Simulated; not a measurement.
# C2H10AlNSi: one molecule under many settings

Aim: run C2H10AlNSi under a spread of inputs, and see what each costs and gives.

Program: an electronic-structure code, Gaussian basis. Level of theory: the settings change from run to run. These are calculated values, not measurements.

## (1) The geometry

The structure was relaxed beforehand with PBE0-D4 in a triple-zeta def2 set.

SMILES `C[SiH](N)[CH2][AlH2]`, 15 atoms, charge 0, spin multiplicity 1.

Atoms are counted from 1 here; the program's logs count them from 0.

Bond lengths: C1–Si2 1.872 Å, C1–H6 1.092 Å, C1–H7 1.097 Å, C1–H8 1.094 Å, Si2–N3 1.724 Å, Si2–C4 1.873 Å, Si2–H9 1.491 Å, N3–H10 1.008 Å, N3–H11 1.007 Å, C4–Al5 1.942 Å, C4–H12 1.097 Å, C4–H13 1.096 Å, Al5–H14 1.593 Å, Al5–H15 1.589 Å. Angles: Si2–C1–H6 111.2°, Si2–C1–H7 111.2°, Si2–C1–H8 111.4°, H6–C1–H7 107.0°, H6–C1–H8 108.4°, H7–C1–H8 107.6°, C1–Si2–N3 108.7°, C1–Si2–C4 108.2°, C1–Si2–H9 110.2°, N3–Si2–C4 114.0°, N3–Si2–H9 105.1°, C4–Si2–H9 110.5°, Si2–N3–H10 120.8°, Si2–N3–H11 119.5°, H10–N3–H11 110.6°, Si2–C4–Al5 111.7°, Si2–C4–H12 107.2°, Si2–C4–H13 109.9° and more.

## (2) r2SCAN50/ANO-RCC-VTZP

Options: coordinates scaled by 1.12, D3(BJ) dispersion, high accuracy.

in.yaml reads:

```yaml
crystal:
  periodic: [false, false, false]
  atoms:
    - {symbol: C, position_ang: [-1.694156, -0.514079, 1.013119]}
    - {symbol: Si, position_ang: [0.379140, -0.201078, 1.028097]}
    - {symbol: N, position_ang: [1.257126, -1.850231, 0.541394]}
    - {symbol: C, position_ang: [0.809423, 1.405633, -0.250083]}
    - {symbol: Al, position_ang: [-0.115686, 1.152116, -2.202799]}
    - {symbol: H, position_ang: [-2.019235, -1.357450, 1.837089]}
    - {symbol: H, position_ang: [-2.073437, -0.918884, -0.083018]}
    - {symbol: H, position_ang: [-2.303987, 0.519493, 1.257659]}
    - {symbol: H, position_ang: [0.902226, 0.129070, 2.579317]}
    - {symbol: H, position_ang: [1.094490, -2.314071, -0.474833]}
    - {symbol: H, position_ang: [2.305776, -2.048380, 0.905323]}
    - {symbol: H, position_ang: [2.031506, 1.459324, -0.367049]}
    - {symbol: H, position_ang: [0.432028, 2.457002, 0.258487]}
    - {symbol: H, position_ang: [0.316002, -0.262015, -3.200710]}
    - {symbol: H, position_ang: [-1.345631, 2.286768, -2.808953]}
basis:
  gaussian: {orbitals: ANO-RCC-VTZP}
hamiltonian: {xc: {name: r2SCAN50}, dispersion: d3bj}
accuracy: high
```

Started as:

```bash
$ dft run in.yaml --threads 4 --pin off --events-out ev --progress --plain --max-ram 10444MiB
```

Standard output:

```text
Warning: the engine holds no damping parameters fitted to this dispersion correction and functional, so the run takes those fitted to r2scan50 beside the three-body term, which d3bj leaves out (hamiltonian.dispersion, under Limitations)
Functional definition: r2SCAN50
  name "r2SCAN50"
  cite "Bursch, Neugebauer, Ehlert & Grimme, J. Chem. Phys. 156, 134105 (2022) doi:10.1063/5.0086040"
  cite "Furness, Kaplan, Ning, Perdew & Sun, J. Phys. Chem. Lett. 11, 8208 (2020) doi:10.1021/acs.jpclett.0c02405"
  cite "Furness, Kaplan, Ning, Perdew & Sun, J. Phys. Chem. Lett. 11, 9248 (2020) doi:10.1021/acs.jpclett.0c03077"
  parent r2scan
  parameter a = 0.5
  parameter k0 = 0.174
  parameter k1 = 0.065
  parameter a1 = 4.9479
  exchange = (1 - a)*r2scan_x(k0 = k0, k1 = k1, a1 = a1) + a*exact_x
  correlation = r2scan_c
5820 factors; integrals over basis functions are off by at most 3.4e-9 eV
mean field evaluation 1: about -18217.8208 eV, gradient 5.9e1 eV
mean field evaluation 2: about -18216.7328 eV, gradient 6.1e1 eV
mean field evaluation 4: about -18225.6587 eV, gradient 2.9e0 eV
mean field evaluation 8: about -18225.9445 eV, gradient 2.7e-1 eV
mean field evaluation 16: about -18225.9448 eV, gradient 8.7e-5 eV
mean field -18225.94475223 eV, -669.7911156554 hartree, gradient 1.9e-8 eV, S^2 0.000000; 0 other end points of the search recorded, 0 dependent functions left out
reference -18225.94475360 eV, -669.7911157058 hartree; 28, 28 occupied and 270, 270 virtual orbitals, 5820 factors
Total energy: -18226.07452781 eV, -669.7958848201 hartree
Relativity: scalar
```

It took 2.4 min on 4 threads of Arm Neoverse V2, shared host; peak memory 3.8 GiB.

## (3) wB97M-V/pcseg-2

Options: multiplicity 3, density fitting with cc-pVTZ-jkfit, finite nuclei.

in.yaml reads:

```yaml
crystal:
  periodic: [false, false, false]
  atoms:
    - {symbol: C, position_ang: [-1.512639, -0.458999, 0.904571]}
    - {symbol: Si, position_ang: [0.338518, -0.179534, 0.917944]}
    - {symbol: N, position_ang: [1.122434, -1.651992, 0.483387]}
    - {symbol: C, position_ang: [0.722699, 1.255029, -0.223288]}
    - {symbol: Al, position_ang: [-0.103291, 1.028675, -1.966785]}
    - {symbol: H, position_ang: [-1.802888, -1.212009, 1.640258]}
    - {symbol: H, position_ang: [-1.851283, -0.820432, -0.074123]}
    - {symbol: H, position_ang: [-2.057131, 0.463833, 1.122910]}
    - {symbol: H, position_ang: [0.805559, 0.115241, 2.302962]}
    - {symbol: H, position_ang: [0.977224, -2.066135, -0.423958]}
    - {symbol: H, position_ang: [2.058729, -1.828911, 0.808324]}
    - {symbol: H, position_ang: [1.813844, 1.302968, -0.327723]}
    - {symbol: H, position_ang: [0.385739, 2.193752, 0.230792]}
    - {symbol: H, position_ang: [0.282145, -0.233942, -2.857777]}
    - {symbol: H, position_ang: [-1.201457, 2.041757, -2.507994]}
basis:
  gaussian: {orbitals: pcseg-2, fitting: {mean_field: cc-pVTZ-jkfit}, nuclear_model: gaussian}
magnetization: {spin_polarized: true, initial_magnetization: 2}
hamiltonian: {xc: {name: wB97M-V}}
output: {forces: true}
```

Launched as before.

Standard output:

```text
Functional definition: wB97M-V
  name "wB97M-V"
  cite "Mardirossian & Head-Gordon, J. Chem. Phys. 144, 214110 (2016) doi:10.1063/1.4952647"
  cite "Becke, J. Chem. Phys. 107, 8554 (1997) doi:10.1063/1.475007"
  cite "Vydrov & Van Voorhis, J. Chem. Phys. 133, 244103 (2010) doi:10.1063/1.3521275"
  # Of w^i u^j: cxij and so on, Table III.
  parameter omega = 0.3/bohr
  parameter cx = 0.15
  parameter cx01 = 1.007
  parameter cx10 = 0.259
  parameter css00 = 0.443
  parameter css04 = -1.437
  parameter css10 = -4.535
  parameter css20 = -3.390
  parameter css43 = 4.278
  parameter cos00 = 1.000
  parameter cos10 = 1.358
  parameter cos20 = 2.924
  parameter cos21 = -8.812
  parameter cos60 = -1.390
  parameter cos61 = 9.142
  parameter b = 6.0
  parameter c = 0.01
  gx(w, u) = 1 - cx + cx01*u + cx10*w
  gss(w, u) = css00 + css04*u^4 + css10*w + css20*w^2 + css43*w^4*u^3
  gos(w, u) = cos00 + cos10*w + (cos20 + cos21*u)*w^2 + (cos60 + cos61*u)*w^6
  exchange = spin_sum(e_x_unif_sr(omega)*gx(b97_w, b97_u_x)) + cx*exact_x_sr(omega) + exact_x_lr(omega)
  correlation = spin_sum(e_c_pw_mod_same_spin*gss(b97_w, b97_u_same))
      + integral(e_c_pw_mod_opposite_spin*gos(b97_w_opposite, b97_u_opposite)) + vv10(b, c)
779 factors; integrals over basis functions are off by at most 8.2e-1 eV
779 factors; integrals over basis functions are off by at most 1.2e-5 eV
mean field evaluation 1: about -18181.7248 eV, gradient 5.4e1 eV
mean field evaluation 2: about -18175.2513 eV, gradient 6.2e1 eV
mean field evaluation 4: about -18195.8079 eV, gradient 4.6e0 eV
mean field evaluation 8: about -18196.1303 eV, gradient 3.0e-1 eV
mean field evaluation 16: about -18196.2594 eV, gradient 2.5e0 eV
mean field evaluation 32: about -18196.4225 eV, gradient 2.7e0 eV
mean field -18196.49632789 eV, -668.7089060218 hartree, gradient 1.3e-5 eV, S^2 2.004915; 4 other end points of the search recorded, 0 dependent functions left out
the calculation of the forces begins
reference -18196.49640329 eV, -668.7089087928 hartree; 29, 27 occupied and 269, 271 virtual orbitals, 779 factors
Total energy: -18196.49640329 eV, -668.7089087928 hartree
Atom 0 at    -1.512639    -0.458999     0.904571 Å, force     0.053842     0.010153     0.017193 eV/Å
Atom 1 at     0.338518    -0.179534     0.917944 Å, force    -1.636352    -1.958061    -0.169907 eV/Å
Atom 2 at     1.122434    -1.651992     0.483387 Å, force     0.222472     0.572087     0.074205 eV/Å
Atom 3 at     0.722699     1.255029    -0.223288 Å, force     1.839176     1.072342     2.706326 eV/Å
Atom 4 at    -0.103291     1.028675    -1.966785 Å, force    -1.000341    -0.674170    -2.930830 eV/Å
Atom 5 at    -1.802888    -1.212009     1.640258 Å, force     0.106507     0.074466     0.057989 eV/Å
Atom 6 at    -1.851283    -0.820432    -0.074123 Å, force     0.138227     0.144071     0.171699 eV/Å
Atom 7 at    -2.057131     0.463833     1.122910 Å, force     0.022557    -0.068018    -0.045984 eV/Å
Atom 8 at     0.805559     0.115241     2.302962 Å, force     0.234344     0.369733    -0.230434 eV/Å
Atom 9 at     0.977224    -2.066135    -0.423958 Å, force    -0.120331    -0.050344    -0.001792 eV/Å
Atom 10 at     2.058729    -1.828911     0.808324 Å, force     0.029199    -0.039884    -0.006859 eV/Å
Atom 11 at     1.813844     1.302968    -0.327723 Å, force    -0.178875     0.315726    -0.413833 eV/Å
Atom 12 at     0.385739     2.193752     0.230792 Å, force     0.006553     0.038852    -0.320990 eV/Å
Atom 13 at     0.282145    -0.233942    -2.857777 Å, force     0.265400    -0.096814     0.492980 eV/Å
Atom 14 at    -1.201457     2.041757    -2.507994 Å, force     0.017621     0.289861     0.600237 eV/Å
Dipole moment:     0.411522    -0.162871     0.927983 e Å
```

Wall time 51 s (4 threads of Arm Neoverse V2, shared host); peak memory 1.5 GiB.

Largest force 3.443 eV/Å, dipole 4.94 D, ⟨S²⟩ 2.005.

## (4) r2SCAN50/def2-SVP

This run has multiplicity 3, density fitting with def2-universal-jkfit, D3(BJ) dispersion.

in.yaml: that of step 3 with these lines changed.

```diff
@@ -19,5 +19,5 @@
 basis:
-  gaussian: {orbitals: pcseg-2, fitting: {mean_field: cc-pVTZ-jkfit}, nuclear_model: gaussian}
+  gaussian: {orbitals: def2-SVP, fitting: {mean_field: def2-universal-jkfit}}
 magnetization: {spin_polarized: true, initial_magnetization: 2}
-hamiltonian: {xc: {name: wB97M-V}}
+hamiltonian: {xc: {name: r2SCAN50}, dispersion: d3bj}
 output: {forces: true}
```

Launched as before.

Standard output (excerpt; [...] marks lines left out):

```text
Warning: the engine holds no damping parameters fitted to this dispersion correction and functional, so the run takes those fitted to r2scan50 beside the three-body term, which d3bj leaves out (hamiltonian.dispersion, under Limitations)
Functional definition: r2SCAN50
  name "r2SCAN50"
  cite "Bursch, Neugebauer, Ehlert & Grimme, J. Chem. Phys. 156, 134105 (2022) doi:10.1063/5.0086040"
  cite "Furness, Kaplan, Ning, Perdew & Sun, J. Phys. Chem. Lett. 11, 8208 (2020) doi:10.1021/acs.jpclett.0c02405"
  cite "Furness, Kaplan, Ning, Perdew & Sun, J. Phys. Chem. Lett. 11, 9248 (2020) doi:10.1021/acs.jpclett.0c03077"
  parent r2scan
[...]
663 factors; integrals over basis functions are off by at most 3.9e-1 eV
[...]
mean field -18185.82337103 eV, -668.3166820915 hartree, gradient 1.4e-5 eV, S^2 2.011863; 4 other end points of the search recorded, 0 dependent functions left out
[...]
reference -18185.82338024 eV, -668.3166824301 hartree; 29, 27 occupied and 99, 101 virtual orbitals, 663 factors
[...]
Atom 4 at    -0.103291     1.028675    -1.966785 Å, force    -1.057606    -0.722051    -3.133664 eV/Å
Atom 5 at    -1.802888    -1.212009     1.640258 Å, force     0.099368     0.026410     0.106796 eV/Å
Atom 6 at    -1.851283    -0.820432    -0.074123 Å, force     0.125596     0.122570     0.117636 eV/Å
Atom 7 at    -2.057131     0.463833     1.122910 Å, force    -0.025400    -0.022938    -0.032236 eV/Å
Atom 8 at     0.805559     0.115241     2.302962 Å, force     0.264142     0.445200    -0.216543 eV/Å
Atom 9 at     0.977224    -2.066135    -0.423958 Å, force    -0.124455    -0.011480     0.072030 eV/Å
Atom 10 at     2.058729    -1.828911     0.808324 Å, force    -0.055271    -0.013553    -0.045623 eV/Å
Atom 11 at     1.813844     1.302968    -0.327723 Å, force    -0.124742     0.335294    -0.456329 eV/Å
Atom 12 at     0.385739     2.193752     0.230792 Å, force    -0.022534     0.116172    -0.333020 eV/Å
Atom 13 at     0.282145    -0.233942    -2.857777 Å, force     0.296587    -0.128529     0.497480 eV/Å
Atom 14 at    -1.201457     2.041757    -2.507994 Å, force     0.008815     0.335706     0.640350 eV/Å
Dipole moment:     0.457985    -0.168433     0.976919 e Å
```

Run time: 14 s. Hardware: 4 threads of Arm Neoverse V2, shared host.

Largest force 3.679 eV/Å, dipole 5.25 D, ⟨S²⟩ 2.012.

## (5) wB97M-V/def2-SVP

Options: atoms shaken by 0.15 Å, a grid of angular degree 47.

in.yaml reads:

```yaml
crystal:
  periodic: [false, false, false]
  atoms:
    - {symbol: C, position_ang: [-1.501612, -0.371193, 0.919283]}
    - {symbol: Si, position_ang: [0.255957, -0.022313, 1.022228]}
    - {symbol: N, position_ang: [1.320397, -1.629803, 0.317425]}
    - {symbol: C, position_ang: [0.654731, 0.919059, -0.010939]}
    - {symbol: Al, position_ang: [-0.356170, 1.035776, -1.997749]}
    - {symbol: H, position_ang: [-1.971654, -1.236173, 1.746293]}
    - {symbol: H, position_ang: [-1.737300, -0.781745, -0.421801]}
    - {symbol: H, position_ang: [-2.467312, 0.249071, 1.092314]}
    - {symbol: H, position_ang: [0.905187, 0.022558, 2.530042]}
    - {symbol: H, position_ang: [0.561296, -2.092729, -0.406468]}
    - {symbol: H, position_ang: [2.227422, -2.095228, 1.019733]}
    - {symbol: H, position_ang: [1.641534, 1.470080, -0.237678]}
    - {symbol: H, position_ang: [0.636871, 2.092096, 0.268313]}
    - {symbol: H, position_ang: [0.189407, -0.197482, -2.999436]}
    - {symbol: H, position_ang: [-1.129138, 2.158375, -2.717808]}
basis:
  gaussian: {orbitals: def2-SVP, final_grid: {core_spheres: 20, valence_spheres: 16, degree: 47}}
hamiltonian: {xc: {name: wB97M-V}}
```

Same command.

Standard output (excerpt; [...] marks lines left out):

```text
Functional definition: wB97M-V
  name "wB97M-V"
  cite "Mardirossian & Head-Gordon, J. Chem. Phys. 144, 214110 (2016) doi:10.1063/1.4952647"
  cite "Becke, J. Chem. Phys. 107, 8554 (1997) doi:10.1063/1.475007"
  cite "Vydrov & Van Voorhis, J. Chem. Phys. 133, 244103 (2010) doi:10.1063/1.3521275"
  # Of w^i u^j: cxij and so on, Table III.
[...]
  gx(w, u) = 1 - cx + cx01*u + cx10*w
  gss(w, u) = css00 + css04*u^4 + css10*w + css20*w^2 + css43*w^4*u^3
  gos(w, u) = cos00 + cos10*w + (cos20 + cos21*u)*w^2 + (cos60 + cos61*u)*w^6
[...]
      + integral(e_c_pw_mod_opposite_spin*gos(b97_w_opposite, b97_u_opposite)) + vv10(b, c)
1471 factors; their error is unknown
427 factors; integrals over basis functions are off by at most 1.1e-5 eV
[...]
mean field -18182.55435660 eV, -668.1965480269 hartree, gradient 6.1e-5 eV, S^2 0.000000; 0 other end points of the search recorded, 0 dependent functions left out
reference -18182.55441428 eV, -668.1965501467 hartree; 28, 28 occupied and 100, 100 virtual orbitals, 1471 factors
Total energy: -18182.55441428 eV, -668.1965501467 hartree
```

Run time: 6 s. Hardware: 4 threads of Arm Neoverse V2, shared host.

(Part 1 of 2 ends here.)
